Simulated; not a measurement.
# NaAs (singlet): inputs that go wrong at distance As1–Na2 = 4.902 Å, part 2 of 3

Gaussian basis; the settings change from run to run. Earlier steps stand in the parts before.

**6. Attempt 5**

Contents of in.yaml:

```yaml
crystal:
  periodic: [false, false, false]
  atoms:
    - {symbol: As, position_ang: [0.000000, 0.000000, 0.000000]}
    - {symbol: Na, position_ang: [0.000000, 0.000000, 4.902000]}
basis:
  gaussian: {orbitals: 6-31G}
magnetization: {spin_polarized: true, initial_magnetization: 0}
hamiltonian: {xc: {name: r2SCAN}}
correlation: {method: ccsdt_q, electrons: outside_noble_gas}
accuracy: high
output: {forces: true}
```

On the command line:

```
> dft run in.yaml --threads 1 --pin off --events-out ev --progress --plain --max-ram 2393MiB
```

The program printed:

```text
Functional definition: r2SCAN
  name "r2SCAN"
  cite "Furness, Kaplan, Ning, Perdew & Sun, J. Phys. Chem. Lett. 11, 8208 (2020) doi:10.1021/acs.jpclett.0c02405"
  cite "Furness, Kaplan, Ning, Perdew & Sun, J. Phys. Chem. Lett. 11, 9248 (2020) doi:10.1021/acs.jpclett.0c03077"
  parent r2scan
  parameter k0 = 0.174
  parameter k1 = 0.065
  parameter a1 = 4.9479
  exchange = r2scan_x(k0 = k0, k1 = k1, a1 = a1)
  correlation = r2scan_c
621 factors; integrals over basis functions are off by at most 3.9e-9 eV
mean field evaluation 1: about -65239.6036 eV, gradient 1.1e1 eV
mean field evaluation 2: about -65239.5959 eV, gradient 1.1e1 eV
mean field evaluation 4: about -65240.8280 eV, gradient 7.1e0 eV
mean field evaluation 8: about -65239.0607 eV, gradient 1.2e1 eV
mean field evaluation 16: about -65242.9300 eV, gradient 2.2e0 eV
mean field evaluation 32: about -65239.6565 eV, gradient 1.2e1 eV
mean field evaluation 64: about -65242.2988 eV, gradient 1.6e-4 eV
mean field evaluation 96: about -65243.4662 eV, gradient 1.8e-5 eV
mean field evaluation 128: about -65243.0514 eV, gradient 3.3e0 eV
mean field evaluation 160: about -65243.4446 eV, gradient 2.8e0 eV
mean field evaluation 192: about -65243.3577 eV, gradient 2.9e-1 eV
mean field evaluation 224: about -65241.2595 eV, gradient 7.5e0 eV
mean field evaluation 256: about -65243.0281 eV, gradient 3.1e0 eV
mean field -65243.46624397 eV, -2397.6531608562 hartree, gradient 2.0e-8 eV, S^2 1.615724; 13 other end points of the search recorded, 0 dependent functions left out
19 core orbitals not correlated: weight in the atoms' cores, before any rotation towards them, 1.000 or more for the frozen orbitals, at most 0.000 for the correlated occupied ones
reference -65188.60249392 eV, -2395.6369552299 hartree; 3, 3 occupied and 20, 20 virtual orbitals, 621 factors
second order -0.65860789 eV of doubles, -0.24950417 eV of singles
cycle   1  -1.02703600 eV  change   -1.9e-1 eV  update   7.9e-2
cycle   2  -1.21517420 eV  change   -1.9e-1 eV  update   5.8e-2
cycle   3  -1.26749388 eV  change   -5.2e-2 eV  update   4.6e-2
cycle   4  -1.29183093 eV  change   -2.4e-2 eV  update   4.5e-2
cycle   5  -1.23470725 eV  change    5.7e-2 eV  update   4.5e-2
cycle   6  -0.84143947 eV  change    3.9e-1 eV  update   4.5e-2
cycle   7  -0.85866287 eV  change   -1.7e-2 eV  update   3.1e-2
cycle   8  -0.69562890 eV  change    1.6e-1 eV  update   3.1e-2
cycle   9  -0.66464098 eV  change    3.1e-2 eV  update   2.3e-2
cycle  10  -0.45503323 eV  change    2.1e-1 eV  update   2.0e-2
cycle  11  -0.58868811 eV  change   -1.3e-1 eV  update   1.2e-2
cycle  12  -0.56675790 eV  change    2.2e-2 eV  update   1.3e-2
cycle  13  -0.58693166 eV  change   -2.0e-2 eV  update   1.2e-2
cycle  14  -0.57908680 eV  change    7.8e-3 eV  update   1.3e-2
cycle  15  -0.52217316 eV  change    5.7e-2 eV  update   1.3e-2
cycle  16  -0.48544179 eV  change    3.7e-2 eV  update   9.5e-3
cycle  17  -0.49156240 eV  change   -6.1e-3 eV  update   9.3e-3
cycle  18  -0.48886012 eV  change    2.7e-3 eV  update   8.4e-3
cycle  19  -0.48717537 eV  change    1.7e-3 eV  update   7.0e-3
cycle  20  -0.48920690 eV  change   -2.0e-3 eV  update   6.5e-3
cycle  21  -0.49012062 eV  change   -9.1e-4 eV  update   6.2e-3
cycle  22  -0.48888860 eV  change    1.2e-3 eV  update   6.2e-3
cycle  23  -0.48936265 eV  change   -4.7e-4 eV  update   6.2e-3
cycle  24  -0.49070140 eV  change   -1.3e-3 eV  update   6.2e-3
cycle  25  -0.49163755 eV  change   -9.4e-4 eV  update   6.2e-3
cycle  26  -0.49259046 eV  change   -9.5e-4 eV  update   6.1e-3
cycle  27  -0.49214748 eV  change    4.4e-4 eV  update   6.0e-3
cycle  28  -0.49256980 eV  change   -4.2e-4 eV  update   6.1e-3
cycle  29  -0.49126464 eV  change    1.3e-3 eV  update   6.2e-3
cycle  30  -0.49099932 eV  change    2.7e-4 eV  update   6.2e-3
cycle  31  -0.49039987 eV  change    6.0e-4 eV  update   6.2e-3
cycle  32  -0.49009147 eV  change    3.1e-4 eV  update   6.3e-3
cycle  33  -0.48658619 eV  change    3.5e-3 eV  update   6.3e-3
cycle  34  -0.47400111 eV  change    1.3e-2 eV  update   7.2e-3
cycle  35  -0.48358991 eV  change   -9.6e-3 eV  update   1.1e-2
cycle  36  -0.48551304 eV  change   -1.9e-3 eV  update   7.8e-3
cycle  37  -0.47895099 eV  change    6.6e-3 eV  update   7.4e-3
cycle  38  -0.47300076 eV  change    6.0e-3 eV  update   8.8e-3
cycle  39  -0.47084813 eV  change    2.2e-3 eV  update   1.0e-2
cycle  40  -0.46683649 eV  change    4.0e-3 eV  update   1.4e-2
cycle  41  -0.46795309 eV  change   -1.1e-3 eV  update   1.5e-2
cycle  42  -0.46608936 eV  change    1.9e-3 eV  update   1.3e-2
cycle  43  -0.46593048 eV  change    1.6e-4 eV  update   1.3e-2
cycle  44  -0.46670984 eV  change   -7.8e-4 eV  update   1.8e-2
cycle  45  -0.46641339 eV  change    3.0e-4 eV  update   9.3e-3
cycle  46  -0.47008515 eV  change   -3.7e-3 eV  update   9.5e-3
cycle  47  -0.46751185 eV  change    2.6e-3 eV  update   8.3e-3
cycle  48  -0.46852124 eV  change   -1.0e-3 eV  update   8.6e-3
cycle  49  -0.47021562 eV  change   -1.7e-3 eV  update   8.5e-3
cycle  50  -0.47084680 eV  change   -6.3e-4 eV  update   7.9e-3
cycle  51  -0.47000499 eV  change    8.4e-4 eV  update   7.6e-3
cycle  52  -0.47178920 eV  change   -1.8e-3 eV  update   7.1e-3
cycle  53  -0.47316364 eV  change   -1.4e-3 eV  update   7.6e-3
cycle  54  -0.47508601 eV  change   -1.9e-3 eV  update   7.4e-3
cycle  55  -0.47434166 eV  change    7.4e-4 eV  update   7.1e-3
cycle  56  -0.47604137 eV  change   -1.7e-3 eV  update   7.2e-3
cycle  57  -0.47541370 eV  change    6.3e-4 eV  update   6.9e-3
cycle  58  -0.47483731 eV  change    5.8e-4 eV  update   7.1e-3
cycle  59  -0.47378747 eV  change    1.0e-3 eV  update   7.5e-3
cycle  60  -0.47392300 eV  change   -1.4e-4 eV  update   7.6e-3
cycle  61  -0.47506070 eV  change   -1.1e-3 eV  update   7.2e-3
cycle  62  -0.47713679 eV  change   -2.1e-3 eV  update   6.8e-3
cycle  63  -0.48048340 eV  change   -3.3e-3 eV  update   5.8e-3
cycle  64  -0.47668435 eV  change    3.8e-3 eV  update   7.4e-3
cycle  65  -0.47694531 eV  change   -2.6e-4 eV  update   6.9e-3
cycle  66  -0.47707155 eV  change   -1.3e-4 eV  update   5.6e-3
cycle  67  -0.47608440 eV  change    9.9e-4 eV  update   5.4e-3
cycle  68  -0.47727022 eV  change   -1.2e-3 eV  update   5.3e-3
cycle  69  -0.47580869 eV  change    1.5e-3 eV  update   5.2e-3
cycle  70  -0.47328817 eV  change    2.5e-3 eV  update   5.6e-3
cycle  71  -0.47389954 eV  change   -6.1e-4 eV  update   5.4e-3
cycle  72  -0.47192689 eV  change    2.0e-3 eV  update   5.4e-3
cycle  73  -0.47079224 eV  change    1.1e-3 eV  update   5.7e-3
cycle  74  -0.46901726 eV  change    1.8e-3 eV  update   5.7e-3
cycle  75  -0.46508336 eV  change    3.9e-3 eV  update   5.4e-3
cycle  76  -0.45806970 eV  change    7.0e-3 eV  update   5.8e-3
cycle  77  -0.45746229 eV  change    6.1e-4 eV  update   5.7e-3
cycle  78  -0.45867227 eV  change   -1.2e-3 eV  update   4.9e-3
cycle  79  -0.45856067 eV  change    1.1e-4 eV  update   5.1e-3
cycle  80  -0.46463282 eV  change   -6.1e-3 eV  update   5.6e-3
cycle  81  -0.46139914 eV  change    3.2e-3 eV  update   6.9e-3
cycle  82  -0.46350348 eV  change   -2.1e-3 eV  update   5.0e-3
cycle  83  -0.46198856 eV  change    1.5e-3 eV  update   4.7e-3
cycle  84  -0.45798776 eV  change    4.0e-3 eV  update   8.2e-3
cycle  85  -0.44570159 eV  change    1.2e-2 eV  update   9.8e-3
cycle  86  -0.44995843 eV  change   -4.3e-3 eV  update   7.5e-3
cycle  87  -0.45000652 eV  change   -4.8e-5 eV  update   6.9e-3
cycle  88  -0.44983297 eV  change    1.7e-4 eV  update   6.9e-3
cycle  89  -0.44983162 eV  change    1.4e-6 eV  update   6.7e-3
cycle  90  -0.45251454 eV  change   -2.7e-3 eV  update   6.7e-3
cycle  91  -0.45228576 eV  change    2.3e-4 eV  update   5.9e-3
cycle  92  -0.45074292 eV  change    1.5e-3 eV  update   5.9e-3
cycle  93  -0.45358481 eV  change   -2.8e-3 eV  update   6.1e-3
cycle  94  -0.45426092 eV  change   -6.8e-4 eV  update   5.8e-3
cycle  95  -0.45651104 eV  change   -2.3e-3 eV  update   5.5e-3
cycle  96  -0.45474404 eV  change    1.8e-3 eV  update   5.6e-3
cycle  97  -0.45484129 eV  change   -9.7e-5 eV  update   5.5e-3
cycle  98  -0.45569152 eV  change   -8.5e-4 eV  update   7.0e-3
cycle  99  -0.45708661 eV  change   -1.4e-3 eV  update   6.0e-3
cycle 100  -0.46167745 eV  change   -4.6e-3 eV  update   5.4e-3
cycle 101  -0.45635168 eV  change    5.3e-3 eV  update   6.0e-3
cycle 102  -0.46036268 eV  change   -4.0e-3 eV  update   6.4e-3
cycle 103  -0.47474514 eV  change   -1.4e-2 eV  update   7.0e-3
cycle 104  -0.46499885 eV  change    9.7e-3 eV  update   1.7e-2
cycle 105  -0.46845304 eV  change   -3.5e-3 eV  update   1.9e-2
cycle 106  -0.46800657 eV  change    4.5e-4 eV  update   6.1e-3
cycle 107  -0.46819913 eV  change   -1.9e-4 eV  update   5.1e-3
cycle 108  -0.46887672 eV  change   -6.8e-4 eV  update   5.1e-3
cycle 109  -0.46784417 eV  change    1.0e-3 eV  update   5.3e-3
cycle 110  -0.46568321 eV  change    2.2e-3 eV  update   6.0e-3
cycle 111  -0.47433378 eV  change   -8.7e-3 eV  update   5.8e-3
cycle 112  -0.47953073 eV  change   -5.2e-3 eV  update   4.3e-3
cycle 113  -0.48684164 eV  change   -7.3e-3 eV  update   4.5e-3
cycle 114  -0.49247289 eV  change   -5.6e-3 eV  update   8.5e-3
cycle 115  -0.49798877 eV  change   -5.5e-3 eV  update   1.1e-2
cycle 116  -0.49785333 eV  change    1.4e-4 eV  update   1.4e-2
cycle 117  -0.49453412 eV  change    3.3e-3 eV  update   1.3e-2
cycle 118  -0.49338033 eV  change    1.2e-3 eV  update   1.1e-2
cycle 119  -0.49395671 eV  change   -5.8e-4 eV  update   1.0e-2
cycle 120  -0.49127925 eV  change    2.7e-3 eV  update   1.6e-2
cycle 121  -0.48649946 eV  change    4.8e-3 eV  update   1.4e-2
cycle 122  -0.48644124 eV  change    5.8e-5 eV  update   5.7e-3
cycle 123  -0.48935879 eV  change   -2.9e-3 eV  update   5.9e-3
cycle 124  -0.48807021 eV  change    1.3e-3 eV  update   7.1e-3
cycle 125  -0.48505286 eV  change    3.0e-3 eV  update   6.6e-3
cycle 126  -0.48638825 eV  change   -1.3e-3 eV  update   6.7e-3
cycle 127  -0.48374634 eV  change    2.6e-3 eV  update   7.7e-3
cycle 128  -0.48243115 eV  change    1.3e-3 eV  update   6.9e-3
cycle 129  -0.47680733 eV  change    5.6e-3 eV  update   6.7e-3
cycle 130  -0.47118231 eV  change    5.6e-3 eV  update   5.5e-3
cycle 131  -0.47097982 eV  change    2.0e-4 eV  update   4.1e-3
cycle 132  -0.46470568 eV  change    6.3e-3 eV  update   3.8e-3
cycle 133  -0.46534695 eV  change   -6.4e-4 eV  update   3.0e-3
cycle 134  -0.46367374 eV  change    1.7e-3 eV  update   2.6e-3
cycle 135  -0.46316028 eV  change    5.1e-4 eV  update   2.1e-3
cycle 136  -0.46303639 eV  change    1.2e-4 eV  update   2.1e-3
cycle 137  -0.46397168 eV  change   -9.4e-4 eV  update   1.8e-3
cycle 138  -0.46409097 eV  change   -1.2e-4 eV  update   2.1e-3
cycle 139  -0.46389936 eV  change    1.9e-4 eV  update   2.2e-3
cycle 140  -0.46478047 eV  change   -8.8e-4 eV  update   2.1e-3
cycle 141  -0.46249677 eV  change    2.3e-3 eV  update   2.1e-3
cycle 142  -0.46269617 eV  change   -2.0e-4 eV  update   2.2e-3
cycle 143  -0.46289663 eV  change   -2.0e-4 eV  update   2.8e-3
cycle 144  -0.46324825 eV  change   -3.5e-4 eV  update   2.9e-3
cycle 145  -0.46280014 eV  change    4.5e-4 eV  update   3.1e-3
cycle 146  -0.46279811 eV  change    2.0e-6 eV  update   3.2e-3
cycle 147  -0.46278030 eV  change    1.8e-5 eV  update   3.2e-3
cycle 148  -0.46281369 eV  change   -3.3e-5 eV  update   3.3e-3
cycle 149  -0.46325827 eV  change   -4.4e-4 eV  update   3.2e-3
cycle 150  -0.46466494 eV  change   -1.4e-3 eV  update   3.3e-3
cycle 151  -0.46257224 eV  change    2.1e-3 eV  update   3.3e-3
cycle 152  -0.46268007 eV  change   -1.1e-4 eV  update   2.9e-3
cycle 153  -0.46230360 eV  change    3.8e-4 eV  update   2.7e-3
cycle 154  -0.46237469 eV  change   -7.1e-5 eV  update   2.6e-3
cycle 155  -0.46244115 eV  change   -6.6e-5 eV  update   2.6e-3
cycle 156  -0.46221040 eV  change    2.3e-4 eV  update   2.7e-3
cycle 157  -0.46196426 eV  change    2.5e-4 eV  update   2.7e-3
cycle 158  -0.46165907 eV  change    3.1e-4 eV  update   2.5e-3
cycle 159  -0.46136376 eV  change    3.0e-4 eV  update   2.4e-3
cycle 160  -0.46089610 eV  change    4.7e-4 eV  update   2.2e-3
cycle 161  -0.46106491 eV  change   -1.7e-4 eV  update   1.6e-3
cycle 162  -0.46093727 eV  change    1.3e-4 eV  update   1.5e-3
cycle 163  -0.46112364 eV  change   -1.9e-4 eV  update   1.7e-3
cycle 164  -0.46168487 eV  change   -5.6e-4 eV  update   1.8e-3
cycle 165  -0.46099881 eV  change    6.9e-4 eV  update   2.1e-3
cycle 166  -0.46030389 eV  change    6.9e-4 eV  update   1.9e-3
cycle 167  -0.46004069 eV  change    2.6e-4 eV  update   1.9e-3
cycle 168  -0.45993576 eV  change    1.0e-4 eV  update   1.6e-3
cycle 169  -0.46014804 eV  change   -2.1e-4 eV  update   1.6e-3
cycle 170  -0.46005209 eV  change    9.6e-5 eV  update   1.7e-3
cycle 171  -0.46000084 eV  change    5.1e-5 eV  update   1.7e-3
cycle 172  -0.45974267 eV  change    2.6e-4 eV  update   1.7e-3
cycle 173  -0.45949926 eV  change    2.4e-4 eV  update   1.3e-3
cycle 174  -0.45851612 eV  change    9.8e-4 eV  update   1.4e-3
cycle 175  -0.45843222 eV  change    8.4e-5 eV  update   1.2e-3
cycle 176  -0.45850150 eV  change   -6.9e-5 eV  update   1.1e-3
cycle 177  -0.45841260 eV  change    8.9e-5 eV  update   1.1e-3
cycle 178  -0.45842350 eV  change   -1.1e-5 eV  update   1.1e-3
cycle 179  -0.45853177 eV  change   -1.1e-4 eV  update   1.1e-3
cycle 180  -0.45870230 eV  change   -1.7e-4 eV  update   1.2e-3
cycle 181  -0.45847079 eV  change    2.3e-4 eV  update   1.3e-3
cycle 182  -0.45929177 eV  change   -8.2e-4 eV  update   1.2e-3
cycle 183  -0.45933566 eV  change   -4.4e-5 eV  update   1.3e-3
cycle 184  -0.45849844 eV  change    8.4e-4 eV  update   1.3e-3
cycle 185  -0.45832352 eV  change    1.7e-4 eV  update   1.2e-3
cycle 186  -0.45863036 eV  change   -3.1e-4 eV  update   1.1e-3
cycle 187  -0.45867682 eV  change   -4.6e-5 eV  update   1.2e-3
cycle 188  -0.45810733 eV  change    5.7e-4 eV  update   1.3e-3
cycle 189  -0.45854092 eV  change   -4.3e-4 eV  update   1.2e-3
cycle 190  -0.45858165 eV  change   -4.1e-5 eV  update   1.2e-3
cycle 191  -0.45853721 eV  change    4.4e-5 eV  update   1.2e-3
cycle 192  -0.45928353 eV  change   -7.5e-4 eV  update   1.2e-3
cycle 193  -0.45852564 eV  change    7.6e-4 eV  update   1.3e-3
cycle 194  -0.45705366 eV  change    1.5e-3 eV  update   1.2e-3
cycle 195  -0.45475230 eV  change    2.3e-3 eV  update   1.2e-3
cycle 196  -0.45425465 eV  change    5.0e-4 eV  update   1.2e-3
cycle 197  -0.45490333 eV  change   -6.5e-4 eV  update   1.2e-3
cycle 198  -0.45498109 eV  change   -7.8e-5 eV  update   1.1e-3
cycle 199  -0.45423584 eV  change    7.5e-4 eV  update   1.1e-3
cycle 200  -0.45428684 eV  change   -5.1e-5 eV  update   9.9e-4
cycle 201  -0.45451533 eV  change   -2.3e-4 eV  update   9.9e-4
cycle 202  -0.45421676 eV  change    3.0e-4 eV  update   9.8e-4
cycle 203  -0.45489782 eV  change   -6.8e-4 eV  update   1.2e-3
cycle 204  -0.45486736 eV  change    3.0e-5 eV  update   1.0e-3
cycle 205  -0.45449305 eV  change    3.7e-4 eV  update   1.0e-3
cycle 206  -0.45440197 eV  change    9.1e-5 eV  update   9.3e-4
cycle 207  -0.45444555 eV  change   -4.4e-5 eV  update   9.8e-4
cycle 208  -0.45389314 eV  change    5.5e-4 eV  update   9.5e-4
cycle 209  -0.45346340 eV  change    4.3e-4 eV  update   9.3e-4
cycle 210  -0.45298752 eV  change    4.8e-4 eV  update   9.2e-4
cycle 211  -0.45276845 eV  change    2.2e-4 eV  update   8.5e-4
cycle 212  -0.45348622 eV  change   -7.2e-4 eV  update   8.2e-4
cycle 213  -0.45194749 eV  change    1.5e-3 eV  update   8.4e-4
cycle 214  -0.45024035 eV  change    1.7e-3 eV  update   6.1e-4
cycle 215  -0.45037233 eV  change   -1.3e-4 eV  update   7.2e-4
cycle 216  -0.45041355 eV  change   -4.1e-5 eV  update   5.9e-4
cycle 217  -0.44966876 eV  change    7.4e-4 eV  update   6.0e-4
cycle 218  -0.44975777 eV  change   -8.9e-5 eV  update   5.8e-4
cycle 219  -0.45020251 eV  change   -4.4e-4 eV  update   5.4e-4
cycle 220  -0.45015578 eV  change    4.7e-5 eV  update   4.8e-4
cycle 221  -0.45036462 eV  change   -2.1e-4 eV  update   4.4e-4
cycle 222  -0.45013294 eV  change    2.3e-4 eV  update   4.1e-4
cycle 223  -0.45037933 eV  change   -2.5e-4 eV  update   4.1e-4
cycle 224  -0.45056961 eV  change   -1.9e-4 eV  update   3.8e-4
cycle 225  -0.45039574 eV  change    1.7e-4 eV  update   4.0e-4
cycle 226  -0.45040339 eV  change   -7.6e-6 eV  update   4.0e-4
cycle 227  -0.45038113 eV  change    2.2e-5 eV  update   4.0e-4
cycle 228  -0.45037797 eV  change    3.2e-6 eV  update   4.0e-4
cycle 229  -0.45040171 eV  change   -2.4e-5 eV  update   4.1e-4
cycle 230  -0.45045034 eV  change   -4.9e-5 eV  update   4.1e-4
cycle 231  -0.45063815 eV  change   -1.9e-4 eV  update   3.9e-4
cycle 232  -0.45077640 eV  change   -1.4e-4 eV  update   4.1e-4
cycle 233  -0.45054492 eV  change    2.3e-4 eV  update   4.1e-4
cycle 234  -0.45057727 eV  change   -3.2e-5 eV  update   3.9e-4
cycle 235  -0.45056234 eV  change    1.5e-5 eV  update   4.0e-4
cycle 236  -0.45062310 eV  change   -6.1e-5 eV  update   4.0e-4
cycle 237  -0.45059278 eV  change    3.0e-5 eV  update   4.0e-4
cycle 238  -0.45054575 eV  change    4.7e-5 eV  update   4.1e-4
cycle 239  -0.45056385 eV  change   -1.8e-5 eV  update   3.9e-4
cycle 240  -0.45050652 eV  change    5.7e-5 eV  update   3.9e-4
cycle 241  -0.45052139 eV  change   -1.5e-5 eV  update   3.9e-4
cycle 242  -0.45046476 eV  change    5.7e-5 eV  update   3.9e-4
cycle 243  -0.45046168 eV  change    3.1e-6 eV  update   3.9e-4
cycle 244  -0.45037971 eV  change    8.2e-5 eV  update   3.9e-4
cycle 245  -0.45024471 eV  change    1.4e-4 eV  update   3.8e-4
cycle 246  -0.45022057 eV  change    2.4e-5 eV  update   3.6e-4
cycle 247  -0.45025729 eV  change   -3.7e-5 eV  update   3.6e-4
cycle 248  -0.45033187 eV  change   -7.5e-5 eV  update   3.6e-4
cycle 249  -0.45027762 eV  change    5.4e-5 eV  update   3.6e-4
cycle 250  -0.45016746 eV  change    1.1e-4 eV  update   3.7e-4
cycle 251  -0.45016869 eV  change   -1.2e-6 eV  update   3.7e-4
cycle 252  -0.45018392 eV  change   -1.5e-5 eV  update   3.7e-4
cycle 253  -0.45025207 eV  change   -6.8e-5 eV  update   3.7e-4
cycle 254  -0.45008570 eV  change    1.7e-4 eV  update   3.7e-4
cycle 255  -0.45010492 eV  change   -1.9e-5 eV  update   3.6e-4
cycle 256  -0.45010666 eV  change   -1.7e-6 eV  update   3.6e-4
cycle 257  -0.45008863 eV  change    1.8e-5 eV  update   3.6e-4
cycle 258  -0.45004405 eV  change    4.5e-5 eV  update   3.6e-4
cycle 259  -0.45000942 eV  change    3.5e-5 eV  update   3.6e-4
cycle 260  -0.45002530 eV  change   -1.6e-5 eV  update   3.5e-4
cycle 261  -0.45001358 eV  change    1.2e-5 eV  update   3.5e-4
cycle 262  -0.45012780 eV  change   -1.1e-4 eV  update   3.5e-4
cycle 263  -0.44996643 eV  change    1.6e-4 eV  update   3.5e-4
cycle 264  -0.44983890 eV  change    1.3e-4 eV  update   3.5e-4
cycle 265  -0.44990062 eV  change   -6.2e-5 eV  update   3.4e-4
cycle 266  -0.44988903 eV  change    1.2e-5 eV  update   3.4e-4
cycle 267  -0.44995338 eV  change   -6.4e-5 eV  update   3.4e-4
cycle 268  -0.44991064 eV  change    4.3e-5 eV  update   3.4e-4
cycle 269  -0.44996173 eV  change   -5.1e-5 eV  update   3.4e-4
cycle 270  -0.45008130 eV  change   -1.2e-4 eV  update   3.5e-4
cycle 271  -0.45014798 eV  change   -6.7e-5 eV  update   3.4e-4
cycle 272  -0.45012855 eV  change    1.9e-5 eV  update   3.4e-4
cycle 273  -0.44998982 eV  change    1.4e-4 eV  update   3.4e-4
cycle 274  -0.44995952 eV  change    3.0e-5 eV  update   3.3e-4
cycle 275  -0.45005803 eV  change   -9.9e-5 eV  update   3.3e-4
cycle 276  -0.45008763 eV  change   -3.0e-5 eV  update   3.4e-4
cycle 277  -0.45006933 eV  change    1.8e-5 eV  update   3.3e-4
cycle 278  -0.45005764 eV  change    1.2e-5 eV  update   3.3e-4
cycle 279  -0.45005644 eV  change    1.2e-6 eV  update   3.3e-4
cycle 280  -0.45002416 eV  change    3.2e-5 eV  update   3.4e-4
cycle 281  -0.45003824 eV  change   -1.4e-5 eV  update   3.3e-4
cycle 282  -0.45008528 eV  change   -4.7e-5 eV  update   3.3e-4
cycle 283  -0.45007225 eV  change    1.3e-5 eV  update   3.3e-4
cycle 284  -0.45014514 eV  change   -7.3e-5 eV  update   3.3e-4
cycle 285  -0.45009853 eV  change    4.7e-5 eV  update   3.3e-4
cycle 286  -0.45005462 eV  change    4.4e-5 eV  update   3.3e-4
cycle 287  -0.45003162 eV  change    2.3e-5 eV  update   3.3e-4
cycle 288  -0.45002766 eV  change    4.0e-6 eV  update   3.3e-4
cycle 289  -0.45003863 eV  change   -1.1e-5 eV  update   3.3e-4
cycle 290  -0.45009960 eV  change   -6.1e-5 eV  update   3.3e-4
cycle 291  -0.45012735 eV  change   -2.8e-5 eV  update   3.3e-4
cycle 292  -0.44978912 eV  change    3.4e-4 eV  update   3.3e-4
cycle 293  -0.44945463 eV  change    3.3e-4 eV  update   3.3e-4
cycle 294  -0.44908486 eV  change    3.7e-4 eV  update   3.5e-4
cycle 295  -0.44807703 eV  change    1.0e-3 eV  update   3.4e-4
cycle 296  -0.44827528 eV  change   -2.0e-4 eV  update   4.7e-4
cycle 297  -0.44759413 eV  change    6.8e-4 eV  update   4.2e-4
cycle 298  -0.44787451 eV  change   -2.8e-4 eV  update   6.6e-4
cycle 299  -0.44792095 eV  change   -4.6e-5 eV  update   5.4e-4
Error: not converged in 300 cycles: update norm 5.225e-4, energy change -5.101e-5 eV, smallest ratio of the change in the update to the step in singles and doubles: 8.4e-4
```

Run time: 2 min. Hardware: 1 thread of AMD EPYC 7B13, shared host; peak memory 0.32 GiB.

**Diagnosis.** The run did not converge. It says: «not converged in 300 cycles: update norm 5.225e-4, energy change -5.101e-5 eV, smallest ratio of the change in the update to the step in singles and doubles: 8.4e-4». 

(Continued in part 3 of 3.)
